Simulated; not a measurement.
# TePd: stress in a strained cell

Aim: deform TePd (equal xy, yz and zx engineering shear strains of +2 %) and compute stress, forces and field gradients with LAPW, PAW and all-electron datasets made for the crystal.

Computed with an electronic-structure code (DFT PBEsol, scalar-relativistic, unless a step's input says otherwise).

## (1) The starting structure

The structure is hexagonal, space group P6_3/mmc (No. 194). Conventional cell: a = 4.152 Å, b = 4.152 Å, c = 5.672 Å, α = 90.00°, β = 90.00°, γ = 120.00°. Te (site symmetry -6m2) is surrounded by 6 Pd at 2.79 Å. Pd (site symmetry -3m) is surrounded by 6 Te at 2.79 Å and 2 Pd at 2.84 Å.

As a file:

```xyz
4
Lattice="4.1521 0.0000 0.0000 -2.0760 3.5958 0.0000 0.0000 0.0000 5.6719" Properties=species:S:1:pos:R:3 pbc="T T T"
Te    0.0000    2.3972    1.4180
Te    2.0760    1.1986    4.2539
Pd    0.0000    0.0000    0.0000
Pd    0.0000    0.0000    2.8359
```

Atoms are numbered in the order of the input: Te1, Te2, Pd3, Pd4.

## (2) The deformed structure

Space group P6_3/mmc before, P-1 after.

## (3) Full-potential LAPW

Input file input.yaml:

```yaml
crystal:
  lattice:
    - [4.1520982337, 0.0415209823, 0.0415209823]
    - [-2.0400908914, 3.5750620582, 0.0151977343]
    - [0.056719, 0.056719, 5.6719]
  atoms:
    - { symbol: Te, position: [0.3333333333, 0.6666666667, 0.25] }
    - { symbol: Te, position: [0.6666666667, 0.3333333333, 0.75] }
    - { symbol: Pd, position: [0.0, 0.0, 0.0] }
    - { symbol: Pd, position: [0.0, 0.0, 0.5] }
kpoints:
  mp_grid: { grid: [11, 11, 7] }
  band_path:
    path:
      - [0.0, 0.0, 0.0]
      - [0.0, -0.5, 0.0]
      - [0.0, 0.0, 0.5]
      - [0.0, 0.0, 0.0]
      - [-0.5, 0.0, 0.0]
      - [-0.5, 0.5, -0.5]
      - [0.0, 0.0, 0.0]
      - [-0.5, 0.0, -0.5]
      - [-0.5, 0.5, 0.0]
    npoints: 5
scf:
  occupations: { method: fermi_dirac, width: 0.03 }
hamiltonian:
  xc: pbesol
  pseudopotentials: { kind: all_electron, lapw: { basis_error: 0.001 } }
output:
  forces: true
  stress: true
  eigenvalues: true
```

Command:

```console
$ dft run input.yaml --threads 1 --pin off --max-ram 4096MiB --backend cpu --events-out ev --progress --plain --runs-dir out
```

Standard output (excerpt; [...] marks lines left out):

```text
LAPW: plane waves up to 8.299 Å⁻¹, error target 1.0e-3 eV per atom; small_component_spin mean_spin; Pd in spheres of 1.386 Å, 28 of its electrons in bands, Dirac shells []; Te in spheres of 1.373 Å, 24 of its electrons in bands, Dirac shells []
[...]
Pseudopotentials: kind: all_electron
Pseudopotential: Te, LAPW, valence charge 24, Koelling and Harmon's equation, gaussian nucleus
Pseudopotential: Pd, LAPW, valence charge 28, Koelling and Harmon's equation, gaussian nucleus
Functional definition: PBEsol
[...]
Crystal: 4 atoms, lattice volume = 84.657 Å³
Basis set: ecut = 262.4332642530905 eV, 825 PW (Γ), exchange–correlation at level 2
Bands: 63, of which v1, the nominal top of the filled ones, is band 52 counted from 1 (51 counted from 0)
Symmetry: 2 space group operations
Space group: P-1 (ITA 2), of the structure as read, at distance tolerance 4.4e-5 Å
k-points: 424 of 847
[...]
SCF iter   1: F=—  HF=-644097.861463 eV  |F-HF|=—  |Δ(HF+E_count)|=         —  Δρ=5.68e-2  dr2=4.72e0  ethr=4.54e-3  ⟨swp⟩=2.0  Hψ=167375  notcnv=0
[...]
the basis was enlarged: its passes take 470.6 KiB over the memory plan, 1 of 1 planned eigensolver slots
[...]
SCF iter   9: F=-644094.389768 eV  HF=-644094.389768 eV  |F-HF|=3.26e-9  |Δ(HF+E_count)|=   1.55e-8  Δρ=2.49e-6  dr2=2.77e-9  ethr=7.90e-11  ⟨swp⟩=2.0  Hψ=77334  notcnv=0
[...]
NSCF: frozen V_eff on 41 k-points
SCF converged after 9 iterations
Free energy (F): -644094.389768 eV
[...]
E sigma→0 (E₀):  -644094.386488 eV
Entropy (-TS):   -0.006560 eV (-1.640 meV/atom)
Fermi energy:    17.052663 eV
[...]
--- Forces (eV/Å), atoms counted from 1 ---
  atom   1  Te     0.02345269    -0.00192714    -0.00553242
  atom   2  Te    -0.02345269     0.00192714     0.00553242
  atom   3  Pd     0.00000000     0.00000000     0.00000000
  atom   4  Pd     0.00000000     0.00000000     0.00000000
[...]
--- Stress (GPa, compression-positive) ---
       -0.323653      -0.351602      -0.350353
       -0.351602      -0.331698      -0.340869
       -0.350353      -0.340869      -1.399694
  P = ⅓ Tr σ = -0.6850 GPa (-6.850 kbar)
--- Band table (eV; the first three rows and the last of 424) ---
[...]
```

Run time: 8.7 min. Hardware: 1 thread of AMD EPYC 7R43 (Zen 3), shared host; peak memory 3.7 GiB.

This run gives: pressure -0.69 GPa; no gap; largest force 0.024 eV/Å.

## (4) Frozen-core PAW

Input file input.yaml:

```yaml
crystal:
  lattice:
    - [4.1520982337, 0.0415209823, 0.0415209823]
    - [-2.0400908914, 3.5750620582, 0.0151977343]
    - [0.056719, 0.056719, 5.6719]
  atoms:
    - { symbol: Te, position: [0.3333333333, 0.6666666667, 0.25] }
    - { symbol: Te, position: [0.6666666667, 0.3333333333, 0.75] }
    - { symbol: Pd, position: [0.0, 0.0, 0.0] }
    - { symbol: Pd, position: [0.0, 0.0, 0.5] }
kpoints:
  mp_grid: { grid: [11, 11, 7] }
scf:
  occupations: { method: fermi_dirac, width: 0.03 }
hamiltonian:
  xc: pbesol
  pseudopotentials: { kind: paw }
output:
  forces: true
  stress: true
  eigenvalues: true
  efg: { contact_densities: true }
  write_density: true
  write_potential: true
  elf: true
  volumetric_format: npy
```

Command:

```console
$ dft run input.yaml --threads 1 --pin off --max-ram 4096MiB --backend cpu --events-out ev --progress --plain --runs-dir out
```

Standard output (excerpt; [...] marks lines left out):

```text
Pd, Te: output.efg is read without spin–orbit coupling, which moves field gradients at and beside such atoms by some per cent and up to a factor of two; PAW files take it under magnetization.noncollinear and magnetization.spin_orbit
[...]
Pseudopotentials: kind: paw
Pseudopotential: Te, paw, valence charge 16, recommended cutoff 420 eV (normal)
Pseudopotential: Pd, paw, valence charge 18, recommended cutoff 420 eV (normal)
[... 1 set-up line as earlier in the session ...]
[...]
Crystal: 4 atoms, lattice volume = 84.657 Å³
Basis set: ecut = 420 eV, 1639 PW (Γ), exchange–correlation on 60×60×80 points (8 copies of the dense FFT grid, shifted against one another)
Bands: 41, of which v1, the nominal top of the filled ones, is band 34 counted from 1 (33 counted from 0)
[... 2 set-up lines as earlier in the session ...]
k-points: 424 of 847
[...]
--- Stress (GPa, compression-positive) ---
       -0.318980      -0.353102      -0.351406
       -0.353102      -0.326949      -0.341886
       -0.351406      -0.341886      -1.384632
  P = ⅓ Tr σ = -0.6769 GPa (-6.769 kbar)
--- PAW observables at the nuclei: V_zz in 10²¹ V/m², potentials from the cell's mean, atoms counted from 1 ---
  atom   1  Te V_zz =    +2.815660   η = 0.9045   by run symmetry: allowed
            electrostatic potential = -8652.971433 V   contact ρ = 1466682.658052 e/Å³
  atom   2  Te V_zz =    +2.815660   η = 0.9045   by run symmetry: allowed
            electrostatic potential = -8652.971433 V   contact ρ = 1466682.658052 e/Å³
  atom   3  Pd V_zz =    -2.728694   η = 0.2505   by run symmetry: allowed
            electrostatic potential = -7250.676461 V   contact ρ = 864330.129659 e/Å³
  atom   4  Pd V_zz =    -2.696723   η = 0.2522   by run symmetry: allowed
            electrostatic potential = -7250.677803 V   contact ρ = 864330.347031 e/Å³
--- Band table (eV; the first three rows and the last of 424) ---
[...]
```

Wall time 86 s (1 thread of AMD EPYC 7R43 (Zen 3), shared host); peak memory 1.2 GiB.

This run gives: pressure -0.68 GPa; no gap; largest force 0.024 eV/Å; Vzz Te1 2.82 (η = 0.90), Pd3 -2.73 (η = 0.25), Pd4 -2.70 (η = 0.25) (10²¹ V/m²).

Density in a lattice plane of the grid's cell (edges 4.15 and 5.67 Å, at 0.000 of the third edge), which holds Pd.

Ten even steps from '0' (0.12 e/Å³) to '9' (13.88 e/Å³):
```
875200000000000147
432000000000000023
100000000000000000
000000000000000000
000000000000000000
000000000000000000
100000000000000000
432000000000000024
875200000000000257
996200000000000269
875200000000000257
442000000000000023
100000000000000000
000000000000000000
000000000000000000
000000000000000000
100000000000000000
432000000000000023
874100000000000257
996200000000000269
```
Columns run along the first of these edges and rows up along the second, over one cell in 18 and 20 even steps from the bottom left corner. Atoms in the plane (fractional): Pd at (0.00, 0.00), Pd at (1.00, 0.50).

ELF in the same plane.

Values, 12 rows by 8 columns:
```
0.51 0.49 0.23 0.28 0.31 0.28 0.23 0.49
0.33 0.24 0.24 0.45 0.49 0.45 0.25 0.23
0.19 0.19 0.30 0.49 0.50 0.49 0.32 0.20
0.34 0.23 0.23 0.43 0.49 0.45 0.25 0.24
0.52 0.50 0.22 0.25 0.30 0.28 0.23 0.50
0.24 0.52 0.28 0.19 0.17 0.19 0.28 0.52
0.52 0.50 0.23 0.28 0.30 0.25 0.22 0.50
0.34 0.24 0.25 0.45 0.49 0.43 0.23 0.23
0.19 0.20 0.32 0.49 0.50 0.49 0.30 0.19
0.33 0.23 0.25 0.45 0.49 0.45 0.24 0.24
0.51 0.49 0.23 0.28 0.31 0.28 0.23 0.49
0.21 0.52 0.28 0.19 0.17 0.19 0.28 0.52
```
Columns run along the first of these edges and rows up along the second, over one cell in 8 and 12 even steps from the bottom left corner. Atoms in the plane (fractional): Pd at (0.00, 0.00), Pd at (1.00, 0.50).

Both are smooth fields of the valence electrons: close to the nuclei they are not physical.

Outside the cores ELF peaks at 0.54 beside Te, off the lines to its neighbours, 1.2 Å from Te; 0.54 on the Te–Pd line, 1.2 Å from Te.

## (5) Datasets made for this crystal

Changes to input.yaml since step 4:

```diff
@@ -16,3 +16,3 @@
   xc: pbesol
-  pseudopotentials: { kind: paw }
+  pseudopotentials: { kind: all_electron, datasets: crystal }
 output:
@@ -22,5 +22 @@
   efg: { contact_densities: true }
-  write_density: true
-  write_potential: true
-  elf: true
-  volumetric_format: npy
```

Command:

```console
$ dft run input.yaml --threads 1 --pin off --max-ram 4096MiB --backend cpu --events-out ev --progress --plain --runs-dir out
```

Standard output (excerpt; [...] marks lines left out):

```text
[...]
band count auto-derived: 21 (N_el = 32.0; filled up to band 16; 20 by the electrons, moments and atoms)
Pd, Te: output.efg is read without spin–orbit coupling, which moves field gradients at and beside such atoms by some per cent and up to a factor of two; PAW files take it under magnetization.noncollinear and magnetization.spin_orbit
[...]
[... 1 set-up line as earlier in the session ...]
Pseudopotential: Te, paw, valence charge 16, recommended cutoff 260 eV (normal), Koelling and Harmon's equation, gaussian nucleus
Pseudopotential: Pd, paw, valence charge 18, recommended cutoff 260 eV (normal), Koelling and Harmon's equation, gaussian nucleus
[... 1 set-up line as earlier in the session ...]
[...]
Crystal: 4 atoms, lattice volume = 84.657 Å³
Basis set: ecut = 260 eV, 809 PW (Γ), exchange–correlation on 48×48×60 points (8 copies of the dense FFT grid, shifted against one another)
[...]
--- PAW observables at the nuclei: V_zz in 10²¹ V/m², potentials from the cell's mean, atoms counted from 1 ---
  atom   1  Te V_zz =    +3.007709   η = 0.8562   by run symmetry: allowed
            electrostatic potential = -8651.006532 V   contact ρ = 1466508.442533 e/Å³
  atom   2  Te V_zz =    +3.007709   η = 0.8562   by run symmetry: allowed
            electrostatic potential = -8651.006532 V   contact ρ = 1466508.442533 e/Å³
  atom   3  Pd V_zz =    -2.681061   η = 0.2348   by run symmetry: allowed
            electrostatic potential = -7248.816357 V   contact ρ = 864332.321142 e/Å³
  atom   4  Pd V_zz =    -2.653972   η = 0.2264   by run symmetry: allowed
            electrostatic potential = -7248.816627 V   contact ρ = 864332.538527 e/Å³
--- Band table (eV; the first three rows and the last of 424) ---
  k-point 0: bands = ["3.5016", "5.8910", "10.4550", "11.5557", "11.5687", "12.5099", "13.3080", "13.3680", "13.7809", "13.7929", "14.8437", "14.8449", "15.8756", "15.9622", "16.7485", "17.4961", "18.7873", "18.8301", "19.3063"]
[...]
```

It took 93 s on 1 thread of AMD EPYC 7R43 (Zen 3), shared host; peak memory 1.9 GiB.

In short: pressure -0.69 GPa; no gap; largest force 0.024 eV/Å; Vzz Te1 3.01 (η = 0.86), Pd3 -2.68 (η = 0.23), Pd4 -2.65 (η = 0.23) (10²¹ V/m²).

## (6) Side by side

Stress (GPa, compression positive):

```
          method     xx     yy     zz     yz     xz     xy
            LAPW  -0.32  -0.33  -1.40  -0.34  -0.35  -0.35
             PAW  -0.32  -0.33  -1.38  -0.34  -0.35  -0.35
crystal datasets  -0.32  -0.33  -1.40  -0.34  -0.35  -0.35
```

Forces (eV/Å):

```
atom  LAPW x  LAPW y  LAPW z   PAW x   PAW y   PAW z  crystal datasets x  crystal datasets y  crystal datasets z
 Te1   0.023  -0.002  -0.006   0.024  -0.002  -0.006               0.023              -0.002              -0.006
 Te2  -0.023   0.002   0.006  -0.024   0.002   0.006              -0.023               0.002               0.006
 Pd3   0.000   0.000   0.000   0.000   0.000   0.000               0.000               0.000               0.000
 Pd4   0.000   0.000   0.000   0.000   0.000   0.000               0.000               0.000               0.000
```

| method | pressure (GPa) | largest force (eV/Å) | Vzz Te1 (10²¹ V/m²) | Vzz Pd3 (10²¹ V/m²) | Vzz Pd4 (10²¹ V/m²) | SCF cycles, by the record's count |
| --- | --- | --- | --- | --- | --- | --- |
| LAPW | -0.69 | 0.024 | – | – | – | 9 |
| PAW | -0.68 | 0.024 | 2.82 | -2.73 | -2.70 | 6 |
| crystal datasets | -0.69 | 0.024 | 3.01 | -2.68 | -2.65 | 11 |

## (7) Results

| quantity | value |
| --- | --- |
| pressure | LAPW -0.69, PAW -0.68, crystal datasets -0.69 GPa |
| largest shear or deviatoric stress (LAPW) | 0.71 GPa |

In words: The largest part of the stress beyond the pressure is 0.71 GPa in size, in the zz component; the atoms are carried along and not relaxed. No run of the undeformed cell stands beside it, so pressure and stress hold what the given cell had before the change, as far as its symmetry allows. PAW: stress within 0.02 GPa of LAPW, forces within 1 meV/Å. Crystal datasets: stress within 0.01 GPa of LAPW, forces within 1 meV/Å. Spin-orbit coupling is left out, though the cell holds Te; in elements this heavy it can shift bands and gaps by tenths of an eV.
